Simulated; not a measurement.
# Sn3Se: a listed cell, distorted in several ways

Aim: see how energy, forces, stress and gap of Sn3Se answer to further strains and shifts, distortions that keep the symmetry, other functionals. Nothing is relaxed unless a step says so.

Method: DFT PBE, scalar-relativistic, plane waves, PAW.

## Step 1: The system as given

Symmetry: Pm-3m, No. 221, cubic system. Conventional cell: a = 4.742 Å, b = 4.742 Å, c = 4.742 Å, α = 90.00°, β = 90.00°, γ = 90.00°. Around Sn (site symmetry 4/mmm) lie 8 Sn at 3.35 Å and 4 Se at 3.35 Å. Se (site symmetry m-3m) is surrounded by 12 Sn at 3.35 Å.

Coordinates:

```xyz
4
Lattice="4.7419 0.0000 0.0000 0.0000 4.7419 0.0000 0.0000 0.0000 4.7419" Properties=species:S:1:pos:R:3 pbc="T T T"
Sn    0.0000    2.3709    2.3709
Sn    2.3709    0.0000    2.3709
Sn    2.3709    2.3709    0.0000
Se    0.0000    0.0000    0.0000
```

The structure comes from the Materials Project (structure only).

## Step 2: A change within the space group

The change: strain xx, yy, zz, yz, xz, xy = -3.0, -3.0, -3.0, +0.0, +0.0, +0.0 %.

The input, input.yaml:

```yaml
crystal:
  lattice:
    - [4.597583622, 0.0, 0.0]
    - [0.0, 4.597583622, 0.0]
    - [0.0, 0.0, 4.597583622]
  atoms:
    - { symbol: Sn, position: [0.0, 0.5, 0.5] }
    - { symbol: Sn, position: [0.5, 0.0, 0.5] }
    - { symbol: Sn, position: [0.5, 0.5, 0.0] }
    - { symbol: Se, position: [0.0, 0.0, 0.0] }
basis:
  ecutwfc: 420
kpoints:
  mp_grid: { grid: [10, 10, 10] }
hamiltonian:
  xc: pbe
scf:
  occupations: { method: gaussian, width: 0.1 }
output:
  forces: true
  stress: true
  eigenvalues: true
```

On the command line:

```console
dft run input.yaml --threads 1 --pin off --max-ram 1331MiB --backend cpu --events-out ev --progress --plain --runs-dir out
```

The program printed (excerpt; [...] marks lines left out):

```text
Warning: RAYON_NUM_THREADS=1 ignored (pool sized by the plan → 1); use --threads N
[...]
Pseudopotentials: kind: paw
Pseudopotential: Sn, paw, valence charge 14, recommended cutoff 420 eV (normal), Sn.paw
Pseudopotential: Se, paw, valence charge 16, recommended cutoff 420 eV (normal), Se.paw
Functional definition: PBE
[...]
Crystal: 4 atoms, lattice volume = 97.183 Å³
Basis set: ecut = 420 eV, 1935 PW (Γ), exchange–correlation on 64×64×64 points (8 copies of the dense FFT grid, shifted against one another)
Bands: 35, of which v1, the nominal top of the filled ones, is band 29 counted from 1 (28 counted from 0)
Symmetry: 48 space group operations
Space group: Pm-3m (ITA 221), of the structure as read, at distance tolerance 4.6e-5 Å
k-points: 56 of 1000
[...]
SCF iter   1: F=—  HF=-23541.346884 eV  |F-HF|=—  |Δ(HF+E_count)|=         —  Δρ=2.30e-3  dr2=8.24e-3  ethr=1.77e-3  ⟨swp⟩=7.1  Hψ=8328  notcnv=0
[...]
SCF iter   7: F=-23541.342501 eV  HF=-23541.342501 eV  |F-HF|=1.51e-8  |Δ(HF+E_count)|=   2.41e-7  Δρ=9.01e-6  dr2=6.42e-8  ethr=1.72e-10  ⟨swp⟩=7.2  Hψ=9366  notcnv=0
[...]
SCF converged after 7 iterations
Free energy (F): -23541.342501 eV
[...]
E sigma→0 (E₀):  -23541.334683 eV
Entropy (-TS):   -0.015636 eV (-3.909 meV/atom)
Fermi energy:    11.910705 eV
[...]
--- Forces (eV/Å), atoms counted from 1 ---
  atom   1  Sn     0.00000000    -0.00000000    -0.00000000
  atom   2  Sn     0.00000000    -0.00000000     0.00000000
  atom   3  Sn     0.00000000    -0.00000000    -0.00000000
  atom   4  Se    -0.00000000    -0.00000000    -0.00000000
[...]
--- Stress (GPa, compression-positive) ---
        5.810348       0.000000       0.000000
        0.000000       5.810348      -0.000000
        0.000000       0.000000       5.810348
  P = ⅓ Tr σ = 5.8103 GPa (58.103 kbar)
--- Band table (eV; the first three rows and the last of 56) ---
[...]
```

Run time: 19 s. Hardware: 1 thread of an x86-64 CPU, shared host; peak memory 0.46 GiB.

## Step 3: Another functional, on a distorted cell: r2SCAN

What differs from the listed cell: strain xx, yy, zz, yz, xz, xy = +4.0, +4.0, +4.0, +0.0, +0.0, +0.0 %.

Edit input.yaml of step 2 so:

```diff
@@ -2,5 +2,5 @@
   lattice:
-    - [4.597583622, 0.0, 0.0]
-    - [0.0, 4.597583622, 0.0]
-    - [0.0, 0.0, 4.597583622]
+    - [4.9336405868, 0.0, 0.0]
+    - [0.0, 4.9336405868, 0.0]
+    - [0.0, 0.0, 4.9336405868]
   atoms:
@@ -11,3 +11,3 @@
 basis:
-  ecutwfc: 420
+  ecutwfc: 500
 kpoints:
@@ -15,3 +15,3 @@
 hamiltonian:
-  xc: pbe
+  xc: r2scan
 scf:
```

On the command line:

```console
dft run input.yaml --threads 1 --pin off --max-ram 1331MiB --backend cpu --events-out ev --progress --plain --runs-dir out
```

The program printed (excerpt; [...] marks lines left out):

```text
Warning: RAYON_NUM_THREADS=1 ignored (pool sized by the plan → 1); use --threads N
[...]
[... 1 set-up line as earlier in the session ...]
Pseudopotential: Sn, paw, valence charge 14, recommended cutoff 500 eV (meta_gga), Sn.paw
Pseudopotential: Se, paw, valence charge 16, recommended cutoff 500 eV (meta_gga), Se.paw
Functional definition: r2SCAN
[...]
Crystal: 4 atoms, lattice volume = 120.089 Å³
Basis set: ecut = 500 eV, 2969 PW (Γ), exchange–correlation on 144×144×144 points (64 copies of the dense FFT grid, shifted against one another)
Bands: 35, of which v1, the nominal top of the filled ones, is band 29 counted from 1 (28 counted from 0)
[... 1 set-up line as earlier in the session ...]
Space group: Pm-3m (ITA 221), of the structure as read, at distance tolerance 4.9e-5 Å
k-points: 56 of 1000
[...]
SCF iter   1: F=—  HF=-23592.966840 eV  |F-HF|=—  |Δ(HF+E_count)|=         —  Δρ=6.03e-3  dr2=6.73e-2  dr2_τ=1.20e-3  ethr=1.77e-3  ⟨swp⟩=6.9  Hψ=8102  notcnv=0
[...]
SCF iter   8: F=-23592.969072 eV  HF=-23592.969072 eV  |F-HF|=2.40e-8  |Δ(HF+E_count)|=   7.70e-7  Δρ=4.15e-6  dr2=2.84e-8  dr2_τ=6.46e-10  ethr=1.72e-10  ⟨swp⟩=8.5  Hψ=9221  notcnv=0
[...]
SCF converged after 8 iterations
Free energy (F): -23592.969072 eV
[...]
E sigma→0 (E₀):  -23592.963405 eV
Entropy (-TS):   -0.011334 eV (-2.834 meV/atom)
Fermi energy:    8.714222 eV
[...]
--- Forces (eV/Å), atoms counted from 1 ---
  atom   1  Sn     0.00000000     0.00000000     0.00000000
  atom   2  Sn     0.00000000    -0.00000000     0.00000000
  atom   3  Sn     0.00000000     0.00000000     0.00000000
  atom   4  Se    -0.00000000    -0.00000000     0.00000000
[...]
--- Stress (GPa, compression-positive) ---
       -4.963023       0.000000       0.000000
        0.000000      -4.963023       0.000000
        0.000000       0.000000      -4.963023
  P = ⅓ Tr σ = -4.9630 GPa (-49.630 kbar)
--- Band table (eV; the first three rows and the last of 56) ---
[...]
```

It took 54 s on 1 thread of an x86-64 CPU, shared host; peak memory 0.72 GiB.

## Step 4: A change within a subgroup

The change: strain xx, yy, zz, yz, xz, xy = -2.0, -2.0, -2.0, -1.0, +1.0, +1.0 %; atoms moved by 0.10 Å root mean square, at most 0.11 Å.

The input, input.yaml:

```yaml
crystal:
  lattice:
    - [4.6483691461, 0.04741879, 0.04741879]
    - [0.04741879, 4.6483691461, -0.04741879]
    - [0.04741879, -0.04741879, 4.6483691461]
  atoms:
    - { symbol: Sn, position: [0.0110841354, 0.4936618681, 0.5205047604] }
    - { symbol: Sn, position: [0.4794952396, -0.0110841354, 0.4936618681] }
    - { symbol: Sn, position: [0.5063381319, 0.5205047604, -0.0110841354] }
    - { symbol: Se, position: [0.0030824931, -0.0030824931, -0.0030824931] }
basis:
  ecutwfc: 420
kpoints:
  mp_grid: { grid: [9, 9, 9] }
hamiltonian:
  xc: pbe
scf:
  occupations: { method: gaussian, width: 0.1 }
output:
  forces: true
  stress: true
  eigenvalues: true
  populations: true
```

On the command line:

```console
dft run input.yaml --threads 1 --pin off --max-ram 1331MiB --backend cpu --events-out ev --progress --plain --runs-dir out
```

The program printed (excerpt; [...] marks lines left out):

```text
Warning: RAYON_NUM_THREADS=1 ignored (pool sized by the plan → 1); use --threads N
[...]
[... 4 set-up lines as earlier in the session ...]
[...]
Crystal: 4 atoms, lattice volume = 100.407 Å³
Basis set: ecut = 420 eV, 1965 PW (Γ), exchange–correlation on 64×64×64 points (8 copies of the dense FFT grid, shifted against one another)
Bands: 35, of which v1, the nominal top of the filled ones, is band 29 counted from 1 (28 counted from 0)
Symmetry: 3 space group operations
Space group: R3 (ITA 146), of the structure as read, at distance tolerance 4.6e-5 Å
k-points: 125 of 729 (time reversal used)
[...]
SCF converged after 7 iterations
Free energy (F): -23541.406835 eV
[...]
E sigma→0 (E₀):  -23541.400542 eV
Entropy (-TS):   -0.012586 eV (-3.146 meV/atom)
Fermi energy:    11.367775 eV
[...]
--- Forces (eV/Å), atoms counted from 1 ---
  atom   1  Sn    -0.20127465    -0.11765102    -0.16629377
  atom   2  Sn     0.16629377     0.20127465    -0.11765102
  atom   3  Sn     0.11765102    -0.16629377     0.20127465
  atom   4  Se    -0.08266382     0.08266382     0.08266382
[...]
--- Stress (GPa, compression-positive) ---
        3.982013      -0.146859      -0.146859
       -0.146859       3.982013       0.146859
       -0.146859       0.146859       3.982013
  P = ⅓ Tr σ = 3.9820 GPa (39.820 kbar)
--- Band table (eV; the first three rows and the last of 125) ---
[...]
--- Löwdin populations: 4 sites ---
  site symbol       q [e]
     0     Sn     13.8613
     1     Sn     13.8613
     2     Sn     13.8613
     3     Se     16.2376
  spilling = 0.003079 (of n_electrons = 58.000000)
```

Run time: 86 s. Hardware: 1 thread of an x86-64 CPU, shared host; peak memory 0.58 GiB.

By site:

| atom | Löwdin electrons |
| --- | --- |
| Sn1 | 13.86 |
| Sn2 | 13.86 |
| Sn3 | 13.86 |
| Se4 | 16.24 |

The Löwdin counts miss 0.18 of the 58 electrons, which the atomic orbitals do not span, so they are no charges.

## Step 5: A distortion that keeps the symmetry

What differs from the listed cell: strain xx, yy, zz, yz, xz, xy = +4.0, +4.0, +4.0, +0.0, +0.0, +0.0 %.

The input, input.yaml:

```yaml
crystal:
  lattice:
    - [4.9317912539, 0.0, 0.0]
    - [0.0, 4.9317912539, 0.0]
    - [0.0, 0.0, 4.9317912539]
  atoms:
    - { symbol: Sn, position: [0.0, 0.5, 0.5] }
    - { symbol: Sn, position: [0.5, 0.0, 0.5] }
    - { symbol: Sn, position: [0.5, 0.5, 0.0] }
    - { symbol: Se, position: [0.0, 0.0, 0.0] }
basis:
  ecutwfc: 420
kpoints:
  mp_grid: { grid: [10, 10, 10] }
hamiltonian:
  xc: pbe
scf:
  occupations: { method: gaussian, width: 0.1 }
output:
  forces: true
  stress: true
  eigenvalues: true
  populations: true
```

On the command line:

```console
dft run input.yaml --threads 1 --pin off --max-ram 1331MiB --backend cpu --events-out ev --progress --plain --runs-dir out
```

The program printed (excerpt; [...] marks lines left out):

```text
Warning: RAYON_NUM_THREADS=1 ignored (pool sized by the plan → 1); use --threads N
[...]
[... 4 set-up lines as earlier in the session ...]
[...]
Crystal: 4 atoms, lattice volume = 119.954 Å³
Basis set: ecut = 420 eV, 2325 PW (Γ), exchange–correlation on 72×72×72 points (8 copies of the dense FFT grid, shifted against one another)
Bands: 35, of which v1, the nominal top of the filled ones, is band 29 counted from 1 (28 counted from 0)
[... 2 set-up lines as earlier in the session ...]
k-points: 56 of 1000
[...]
SCF iter   1: F=—  HF=-23541.338476 eV  |F-HF|=—  |Δ(HF+E_count)|=         —  Δρ=2.09e-3  dr2=1.45e-2  ethr=1.77e-3  ⟨swp⟩=6.8  Hψ=8086  notcnv=0
[...]
SCF converged after 8 iterations
Free energy (F): -23541.331799 eV
[...]
E sigma→0 (E₀):  -23541.326083 eV
Entropy (-TS):   -0.011433 eV (-2.858 meV/atom)
Fermi energy:    8.799565 eV
[...]
--- Forces (eV/Å), atoms counted from 1 ---
  atom   1  Sn     0.00000000     0.00000000     0.00000000
  atom   2  Sn     0.00000000    -0.00000000     0.00000000
  atom   3  Sn     0.00000000    -0.00000000     0.00000000
  atom   4  Se    -0.00000000     0.00000000    -0.00000000
[...]
--- Stress (GPa, compression-positive) ---
       -4.144335      -0.000000       0.000000
        0.000000      -4.144335       0.000000
        0.000000       0.000000      -4.144335
  P = ⅓ Tr σ = -4.1443 GPa (-41.443 kbar)
--- Band table (eV; the first three rows and the last of 56) ---
[...]
--- Löwdin populations: 4 sites ---
  site symbol       q [e]
     0     Sn     13.8521
     1     Sn     13.8521
     2     Sn     13.8521
     3     Se     16.3103
  spilling = 0.002299 (of n_electrons = 58.000000)
```

Wall time 34 s (1 thread of an x86-64 CPU, shared host); peak memory 0.49 GiB.

Per atom:

| atom | Löwdin electrons |
| --- | --- |
| Sn1 | 13.85 |
| Sn2 | 13.85 |
| Sn3 | 13.85 |
| Se4 | 16.31 |

## Step 6: Summary of results

| step | case | energy (meV/atom) | pressure (GPa) | largest force (eV/Å) | gap on the mesh (eV) |
| --- | --- | --- | --- | --- | --- |
| 2 | a change within the space group | +0.0 | 5.8 | 0.00 | 0.00 |
| 3 | another functional, on a distorted cell: r2SCAN | n/a | -5.0 | 0.00 | 0.00 |
| 4 | a change within a subgroup | -16.5* | 4.0 | 0.29 | 0.00 |
| 5 | a distortion that keeps the symmetry | +2.2 | -4.1 | 0.00 | 0.00 |

Energies are counted from step 2, with the smearing taken to zero; a star marks another k mesh, which can shift energies by itself, so starred rows don't rank against the others. Other atoms or functionals have another zero of energy (n/a). A gap of 0.00 means none on the mesh at this level.

**Reading.** Among the distorted cells of the listed formula and level the largest force, 0.29 eV/Å, comes in step 4, shared by 3 atoms. The distorted cells of the listed formula and level show no gap on the mesh.
